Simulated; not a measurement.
# FeCo3: convergence and cost, part 3 of 4

This session on FeCo3 sets out to test the length of the Broyden history.

DFT PBEsol, scalar-relativistic, plane waves, PAW. Earlier steps stand in the parts before.

### Step 5. Length of the Broyden history set to 8

The input, input.yaml:

```yaml
crystal:
  lattice:
    - [2.46601, 0.0, 0.0]
    - [0.0, 2.46601, 0.0]
    - [0.0, 0.0, 7.063459]
  atoms:
    - { symbol: Fe, position: [0.0, 0.0, 0.0], spin: 2.67 }
    - { symbol: Co, position: [0.5, 0.5, 0.745404], spin: 1.82 }
    - { symbol: Co, position: [0.0, 0.0, 0.5], spin: 1.9 }
    - { symbol: Co, position: [0.5, 0.5, 0.254596], spin: 1.82 }
basis:
  ecutwfc: 420
kpoints:
  mp_grid: { grid: [16, 16, 6] }
hamiltonian:
  xc: pbesol
scf:
  occupations: { method: gaussian, width: 0.1 }
  mixing: { ndim: 8, algorithm: broyden }
  max_iter: 120
  lower_state_search: "off"
  initial_density: { chi_scale: 0, normalization: atom }
output:
  forces: true
  stress: true
  eigenvalues: true
  populations: true
magnetization:
  spin_polarized: true
```

Launch:

```sh
$ dft run input.yaml --threads 1 --pin off --max-ram 2560MiB --backend cpu --events-out ev --progress --plain --runs-dir out
```

The program printed:

```text
Warning: RAYON_NUM_THREADS=1 ignored (pool sized by the plan → 1); use --threads N
Engine: dft, x86_64-unknown-linux-gnu
Pseudopotentials: kind: paw
Pseudopotential: Fe, paw, valence charge 16, recommended cutoff 420 eV (normal), Fe.paw
Pseudopotential: Co, paw, valence charge 17, recommended cutoff 420 eV (normal), Co.paw
Functional definition: PBEsol
  exchange = pbesol_x
  correlation = pbesol_c
Crystal: 4 atoms, lattice volume = 42.954 Å³
Basis set: ecut = 420 eV, 807 PW (Γ), exchange–correlation on 36×36×96 points (8 copies of the dense FFT grid, shifted against one another)
Bands: 46, of which v1, the nominal top of the filled ones, is band 34 counted from 1 (33 counted from 0)
Symmetry: 16 space group operations
Space group: P4/mmm (ITA 123), of the structure as read, at distance tolerance 3.5e-5 Å
Magnetic group: BNS 123.339 (UNI 999), of the structure as read, at distance tolerance 3.5e-5 Å
k-points: 180 of 1536
Non-local potential: Fe, projectors of the file, l = 0: 3, l = 1: 2, l = 2: 3, l = 3: 1
Non-local potential: Co, projectors of the file, l = 0: 3, l = 1: 2, l = 2: 3, l = 3: 1
PAW form: soft (Blöchl's): semilocal exchange-correlation on the pseudo side does not see the compensation charge
PAW frozen core: Fe, regenerated for the run's functional, and the local potential with it (the file was generated under x = pbe(κ = 0.804, μ = 0.2195149727645171), c = pbe(β = 0.06672455060314922))
PAW frozen core: Co, regenerated for the run's functional, and the local potential with it (the file was generated under x = pbe(κ = 0.804, μ = 0.2195149727645171), c = pbe(β = 0.06672455060314922))
PAW one-centre angular grid: Fe, 590 points (default); XC on 64 Gauss nodes
PAW one-centre angular grid: Co, 590 points (default); XC on 64 Gauss nodes
Initial density: superposition of atomic densities (neutral atoms: chi_scale 0, normalization atom)
Starting moments: Σ|m| = 8.21 μB on 4 of 4 sites
Initial wavefunctions: pseudopotential atomic-orbital guess
Functional: x = pbesol(κ = 0.804, μ = 0.12345679012345678), c = pbesol(β = 0.046)
iter 1 solved again at ethr=2.49e-3 eV; its pass at ethr=3.10e-3 eV (dr2=1.67e0 eV) is discarded
SCF iter   1: F=—  HF=-19727.600186 eV  |F-HF|=—  |Δ(HF+E_count)|=         —  Δρ=5.47e-2 (↑3.75e-2 ↓5.47e-2)  dr2=1.67e0  dr2_m=2.36e-1  M=7.189 μB ∫|m|=7.297 μB  β_m=0.30  ethr=2.49e-3  ⟨swp⟩=1.6  Hψ=73373  notcnv=0
preconditioner: auto → Kerker (q_TF=auto, 2.938 Å⁻¹)  [metal: Δε(μ)=0.003 eV  Ē_g=9.301 eV  σ=0.100 eV  W_gap=0.02  n_scr=18 (ndim 8)  ℏωp=33.5 eV  f_vac=0.000  D(μ)=4.48/eV (n_scr^D=56)]
spin=Collinear: Kerker preconditioning applied to the charge; magnetization (m = ρ↑ − ρ↓) channel mixes plain (no charge-response kernel on spin).
SCF iter   2: F=—  HF=-19727.561230 eV  |F-HF|=—  |Δ(HF+E_count)|=   3.90e-2  Δρ=4.68e-2 (↑1.42e-2 ↓4.68e-2)  dr2=7.67e-1  dr2_m=2.24e-1  M=7.276 μB ∫|m|=7.449 μB  β_m=0.30  ethr=2.49e-3  ⟨swp⟩=2.2  Hψ=24008  notcnv=0  κ⁻¹=1.0e0(r=1)
SCF iter   3: F=—  HF=-19727.624298 eV  |F-HF|=—  |Δ(HF+E_count)|=   6.31e-2  Δρ=3.78e-2 (↑1.50e-2 ↓3.78e-2)  dr2=7.18e-1  dr2_m=1.32e-1  M=7.198 μB ∫|m|=7.434 μB  β_m=0.30  ethr=1.15e-3  ⟨swp⟩=2.0  Hψ=21950  notcnv=0  defer=1187  κ⁻¹=1.1e-1(r=2)
SCF iter   4: F=—  HF=-19727.622621 eV  |F-HF|=—  |Δ(HF+E_count)|=   1.68e-3  Δρ=1.44e-2 (↑1.22e-2 ↓1.44e-2)  dr2=5.74e-2  dr2_m=5.42e-2  M=7.218 μB ∫|m|=7.498 μB  β_m=0.30  ethr=1.07e-3  ⟨swp⟩=2.0  Hψ=18660  notcnv=0  defer=1465  κ⁻¹=1.6e-2(r=3)
SCF iter   5: F=—  HF=-19727.648112 eV  |F-HF|=—  |Δ(HF+E_count)|=   2.55e-2  Δρ=1.18e-2 (↑9.79e-3 ↓1.18e-2)  dr2=1.87e-2  dr2_m=4.00e-2  M=7.234 μB ∫|m|=7.551 μB  β_m=1.00  ethr=8.57e-5  ⟨swp⟩=1.6  Hψ=16255  notcnv=0  defer=1487  κ⁻¹=1.7e-4(r=4)
SCF iter   6: F=—  HF=-19727.676057 eV  |F-HF|=—  |Δ(HF+E_count)|=   2.79e-2  Δρ=6.74e-3 (↑5.99e-3 ↓6.74e-3)  dr2=2.73e-2  dr2_m=7.97e-3  M=7.216 μB ∫|m|=7.625 μB  β_m=0.30  ethr=2.80e-5  ⟨swp⟩=2.0  Hψ=30064  notcnv=0  defer=1497  κ⁻¹=4.4e-6(r=5)
SCF iter   7: F=—  HF=-19727.681455 eV  |F-HF|=—  |Δ(HF+E_count)|=   5.40e-3  Δρ=4.60e-3 (↑4.60e-3 ↓2.93e-3)  dr2=5.74e-3  dr2_m=3.99e-3  M=7.227 μB ∫|m|=7.647 μB  β_m=0.30  ethr=2.80e-5  ⟨swp⟩=1.0  Hψ=16658  notcnv=0  defer=1494  κ⁻¹=4.2e-6(r=6)
SCF iter   8: F=—  HF=-19727.685860 eV  |F-HF|=—  |Δ(HF+E_count)|=   4.40e-3  Δρ=3.30e-3 (↑3.30e-3 ↓2.60e-3)  dr2=1.93e-3  dr2_m=2.97e-3  M=7.236 μB ∫|m|=7.663 μB  β_m=1.00  ethr=8.56e-6  ⟨swp⟩=1.1  Hψ=15000  notcnv=0  defer=1494  κ⁻¹=1.2e-6(r=7)
SCF iter   9: F=—  HF=-19727.686119 eV  |F-HF|=—  |Δ(HF+E_count)|=   2.59e-4  Δρ=1.19e-3 (↑9.24e-4 ↓1.19e-3)  dr2=4.12e-4  dr2_m=3.37e-4  M=7.244 μB ∫|m|=7.686 μB  β_m=1.00  ethr=2.89e-6  ⟨swp⟩=2.0  Hψ=21070  notcnv=0  defer=1494  κ⁻¹=1.1e-7(r=8)
SCF iter  10: F=—  HF=-19727.688298 eV  |F-HF|=—  |Δ(HF+E_count)|=   2.18e-3  Δρ=7.98e-4 (↑3.40e-4 ↓7.98e-4)  dr2=2.12e-4  dr2_m=1.07e-4  M=7.250 μB ∫|m|=7.698 μB  β_m=1.20  ethr=6.15e-7  ⟨swp⟩=2.0  Hψ=22988  notcnv=0  defer=1494
Mixer restart at iter 10: flushing history
spin-set hold released at iteration 10 (site moments contracting): the magnetisation degrees of freedom join the quasi-Newton model from the next iteration; the mixer history was flushed
SCF iter  11: F=—  HF=-19727.689697 eV  |F-HF|=—  |Δ(HF+E_count)|=   1.40e-3  Δρ=3.61e-4 (↑1.43e-4 ↓3.61e-4)  dr2=4.20e-5  dr2_m=1.56e-5  M=7.254 μB ∫|m|=7.705 μB  β_m=1.20  ethr=3.16e-7  ⟨swp⟩=2.2  Hψ=23442  notcnv=0  defer=1494  κ⁻¹=1.0e0(r=1)
SCF iter  12: F=—  HF=-19727.690480 eV  |F-HF|=—  |Δ(HF+E_count)|=   7.83e-4  Δρ=4.72e-4 (↑1.50e-4 ↓4.72e-4)  dr2=1.37e-4  dr2_m=2.72e-5  M=7.259 μB ∫|m|=7.711 μB  β_m=1.20  ethr=6.26e-8  ⟨swp⟩=2.0  Hψ=26826  notcnv=0  defer=1494  κ⁻¹=3.0e-2(r=2)
SCF iter  13: F=—  HF=-19727.691111 eV  |F-HF|=—  |Δ(HF+E_count)|=   6.31e-4  Δρ=3.38e-4 (↑1.16e-4 ↓3.38e-4)  dr2=6.94e-5  dr2_m=1.42e-5  M=7.262 μB ∫|m|=7.717 μB  β_m=1.20  ethr=6.26e-8  ⟨swp⟩=2.0  Hψ=25846  notcnv=0  defer=1494  κ⁻¹=3.2e-3(r=3)
SCF iter  14: F=—  HF=-19727.691782 eV  |F-HF|=—  |Δ(HF+E_count)|=   6.71e-4  Δρ=1.89e-4 (↑9.59e-5 ↓1.89e-4)  dr2=2.53e-5  dr2_m=3.29e-6  M=7.270 μB ∫|m|=7.727 μB  β_m=1.20  ethr=6.26e-8  ⟨swp⟩=2.0  Hψ=26974  notcnv=0  defer=1494  κ⁻¹=2.6e-3(r=4)
SCF iter  15: F=—  HF=-19727.691853 eV  |F-HF|=—  |Δ(HF+E_count)|=   7.09e-5  Δρ=1.44e-4 (↑9.09e-5 ↓1.44e-4)  dr2=1.46e-5  dr2_m=1.73e-6  M=7.272 μB ∫|m|=7.730 μB  β_m=1.20  ethr=3.78e-8  ⟨swp⟩=2.0  Hψ=23478  notcnv=0  defer=1494  κ⁻¹=2.9e-4(r=5)
SCF iter  16: F=—  HF=-19727.691861 eV  |F-HF|=—  |Δ(HF+E_count)|=   8.42e-6  Δρ=4.15e-5 (↑3.03e-5 ↓4.15e-5)  dr2=1.25e-6  dr2_m=3.57e-8  M=7.275 μB ∫|m|=7.735 μB  β_m=1.20  ethr=2.19e-8  ⟨swp⟩=2.0  Hψ=26817  notcnv=0  defer=1494  κ⁻¹=5.4e-5(r=6)
SCF iter  17: F=—  HF=-19727.691857 eV  |F-HF|=—  |Δ(HF+E_count)|=   4.56e-6  Δρ=2.62e-5 (↑1.83e-5 ↓2.62e-5)  dr2=5.91e-7  dr2_m=8.52e-8  M=7.273 μB ∫|m|=7.733 μB  β_m=1.20  ethr=1.86e-9  ⟨swp⟩=2.0  Hψ=27077  notcnv=0  defer=1494  κ⁻¹=5.0e-5(r=7)
SCF iter  18: F=—  HF=-19727.691859 eV  |F-HF|=—  |Δ(HF+E_count)|=   2.39e-6  Δρ=2.88e-5 (↑1.20e-5 ↓2.88e-5)  dr2=6.61e-7  dr2_m=7.15e-8  M=7.274 μB ∫|m|=7.733 μB  β_m=1.20  ethr=8.82e-10  ⟨swp⟩=1.9  Hψ=17142  notcnv=0  defer=1494  κ⁻¹=1.3e-5(r=8)
iter 19 met the thresholds in force, and the SCF goes on: an eigenvalue changes by 1.95 meV, over its tolerance of 0.50 meV (output.eigenvalues, Limitations)
SCF iter  19: F=-19727.691864 eV  HF=-19727.691864 eV  |F-HF|=3.58e-8  |Δ(HF+E_count)|=   4.87e-6  Δρ=1.08e-5 (↑5.47e-6 ↓1.08e-5)  dr2=9.52e-8  dr2_m=7.13e-9  M=7.275 μB ∫|m|=7.734 μB  β_m=1.20  ethr=1.49e-10  ⟨swp⟩=7.1  Hψ=75456  notcnv=0  κ⁻¹=6.1e-6(r=8)
SCF iter  20: F=-19727.691864 eV  HF=-19727.691863 eV  |F-HF|=6.11e-7  |Δ(HF+E_count)|=   6.39e-7  Δρ=6.83e-6 (↑3.57e-6 ↓6.83e-6)  dr2=2.44e-8  dr2_m=5.70e-9  M=7.275 μB ∫|m|=7.735 μB  β_m=1.20  ethr=1.42e-10  ⟨swp⟩=2.0  Hψ=49081  notcnv=0  κ⁻¹=5.5e-6(r=8)
SCF iter  21: F=-19727.691864 eV  HF=-19727.691864 eV  |F-HF|=8.39e-8  |Δ(HF+E_count)|=   5.76e-7  Δρ=5.65e-6 (↑2.40e-6 ↓5.65e-6)  dr2=1.95e-8  dr2_m=2.93e-9  M=7.275 μB ∫|m|=7.734 μB  β_m=1.20  ethr=3.64e-11  ⟨swp⟩=3.2  Hψ=42322  notcnv=0  κ⁻¹=3.4e-6(r=8)
SCF iter  22: F=-19727.691864 eV  HF=-19727.691864 eV  |F-HF|=2.15e-10  |Δ(HF+E_count)|=   1.04e-7  Δρ=2.66e-6 (↑8.17e-7 ↓2.66e-6)  dr2=4.53e-9  dr2_m=4.38e-10  M=7.274 μB ∫|m|=7.734 μB  ethr=2.90e-11  ⟨swp⟩=3.1  Hψ=42926  notcnv=0
SCF 1 converged in 22 iterations: F = -19727.691864 eV  dr2 = 4.53e-9
this state was not tested for a lower state beside it, because the mixer in use, unlike msr1, does not test its closes by its own steps (another_mixer; see scf.mixing.algorithm and scf.lower_state_search)
SCF converged after 22 iterations
an eigenvalue changed by more than its tolerance at an iteration that met the thresholds in force, so the SCF went on 1 time: the last check found none over its tolerance
Magnetization: 7.2745 μB (37.1372 up, 29.8628 down)
Absolute magnetization: 7.7357 μB (∫|ρ↑−ρ↓|, with the PAW one-centre terms)
Spin contamination: 0.1023 ħ² per cell (⟨S²⟩ above its minimum at these occupations)
Per-site moments (μB) at R_I (Å): [(2.4261078318952096, 1.0172291249999998), (1.6584828353032997, 1.014220151917746), (1.7252193530642843, 1.014220151917746), (1.6584828353032997, 1.014220151917746)]
Free energy (F): -19727.691864 eV
Harris-Foulkes:  -19727.691864 eV  (|F-HF|=2.15e-10)
Internal energy: -19727.670523 eV  (E = F + TS)
E sigma→0 (E₀):  -19727.681194 eV
Entropy (-TS):   -0.021341 eV (-5.335 meV/atom)
Fermi energy:    19.044699 eV
--- Per-component energies (eV) ---
  E_band       = -916.692943
  E_kinetic    = 1714.234184
  E_local      = -10485.360028  (includes V_loc(G=0)·N_el)
  E_nonlocal   = 1587.078390
  E_hartree    = 4395.957311
  E_xc         = -591.214796
  E_vxc        = -766.092502  (∫ρ·V_xc dr)
  E_paw        = -5782.807558  (= ΣΔE_a)
  E_vpaw       = -1758.469987  (= ΣTr[D̂ρ^β])
  E_aug_tail   = 0.001071  (compensation charges beyond the density's cutoff)
  E_ewald      = -10566.303556
  E_core_change = 0.744459  (= ΣΔE_core)
  E_smearing   = -0.021341  (= −TS)
  E_closure    = -0.000000  (closes the sum)
  Σ components = -19727.691864   (vs F -19727.691864, Δ=0.00e0)
--- Forces (eV/Å), atoms counted from 1 ---
  atom   1  Fe    -0.00000000    -0.00000000     0.00000000
  atom   2  Co     0.00000000     0.00000000    -0.16216994
  atom   3  Co    -0.00000000    -0.00000000     0.00000000
  atom   4  Co     0.00000000     0.00000000     0.16216994
  max |Σ_I F_I| component: 2.17e-30 eV/Å
--- Stress (GPa, compression-positive) ---
       -2.505853       0.000000       0.000000
        0.000000      -2.505853       0.000000
        0.000000       0.000000      -2.882415
  P = ⅓ Tr σ = -2.6314 GPa (-26.314 kbar)
--- Band table (eV; the first three rows and the last of 360) ---
  k-point 0 ↑: bands = ["-76.8311", "-76.6777", "-76.6721", "-68.8757", "-40.3003", "-40.1222", "-40.1222", "-40.0524", "-39.9931", "-39.9828", "-39.9828", "-39.9666", "-39.9666", "-35.0830", "-34.8827", "-34.8827", "9.8598", "12.6735", "12.6957", "13.6386", "14.3317", "15.2973", "15.3067", "16.3601", "16.4134", "16.4134", "16.8043", "16.8220", "17.4023", "17.4023", "17.4759", "17.4759", "17.4837", "17.5113", "17.9107", "18.0219", "18.4379", "18.7888", "18.7888", "21.3162", "28.6540", "34.0931", "34.0931", "38.5085", "38.5346", "38.5346"]
  k-point 1 ↑: bands = ["-76.8311", "-76.6778", "-76.6720", "-68.8757", "-40.3002", "-40.1222", "-40.1222", "-40.0528", "-39.9928", "-39.9829", "-39.9829", "-39.9666", "-39.9666", "-35.0830", "-34.8827", "-34.8827", "9.9512", "11.9688", "13.2782", "13.6577", "14.3611", "15.0492", "15.5633", "16.3221", "16.4406", "16.4406", "16.8458", "17.0489", "17.1604", "17.1604", "17.4478", "17.5195", "17.7410", "17.7410", "17.8618", "18.0717", "18.4288", "18.7359", "18.7359", "20.8715", "29.2325", "34.2380", "34.2380", "36.6274", "37.3627", "37.3627"]
  k-point 2 ↑: bands = ["-76.8311", "-76.6779", "-76.6720", "-68.8757", "-40.3001", "-40.1222", "-40.1222", "-40.0537", "-39.9921", "-39.9831", "-39.9831", "-39.9664", "-39.9664", "-35.0830", "-34.8827", "-34.8827", "10.2197", "11.2779", "13.6057", "13.7079", "14.4440", "14.8259", "15.8136", "16.2118", "16.5166", "16.5166", "16.9303", "16.9303", "16.9984", "17.3428", "17.5390", "17.6855", "17.7968", "18.0378", "18.0378", "18.1387", "18.4072", "18.5886", "18.5886", "19.8500", "30.6620", "34.5599", "34.6602", "34.6602", "36.2768", "36.2768"]
  k-point 179 ↓: bands = ["-74.6946", "-74.6236", "-74.6235", "-65.9859", "-38.3053", "-38.3053", "-38.1884", "-38.1884", "-38.1545", "-38.1317", "-38.1317", "-38.0674", "-38.0667", "-32.4140", "-32.4140", "-32.2174", "15.2033", "15.2788", "15.4297", "15.6642", "15.8633", "15.8633", "16.1759", "16.1759", "18.6769", "18.6769", "18.8996", "18.8996", "19.8571", "19.8663", "20.0411", "20.4696", "20.5211", "20.5215", "20.7803", "21.6748", "24.2931", "24.2931", "24.4033", "24.4033", "29.8670", "29.9142", "30.2807", "30.4392", "31.5236", "31.5236"]
--- Löwdin populations: 4 sites ---
  site symbol       q [e]    m [muB]
     0     Fe     15.7937     2.4864
     1     Co     16.7671     1.6534
     2     Co     16.7715     1.7137
     3     Co     16.7671     1.6534
  spilling = 0.013440 (of n_electrons = 67.000000)
```

It took 40 s on 1 thread of Intel Xeon 6975P-C (Granite Rapids), shared host; peak memory 0.76 GiB.

This run gives -4931.9203 eV/atom at zero smearing, pressure -2.63 GPa, largest force 0.162 eV/Å and no gap on the mesh. Site moments in spheres: Fe +2.43, Co +1.66 (×2), Co +1.73 μB; cell moment 7.27 μB. The log warns that the state wasn't tested for a lower one.

(Part 3 of 4 ends here.)
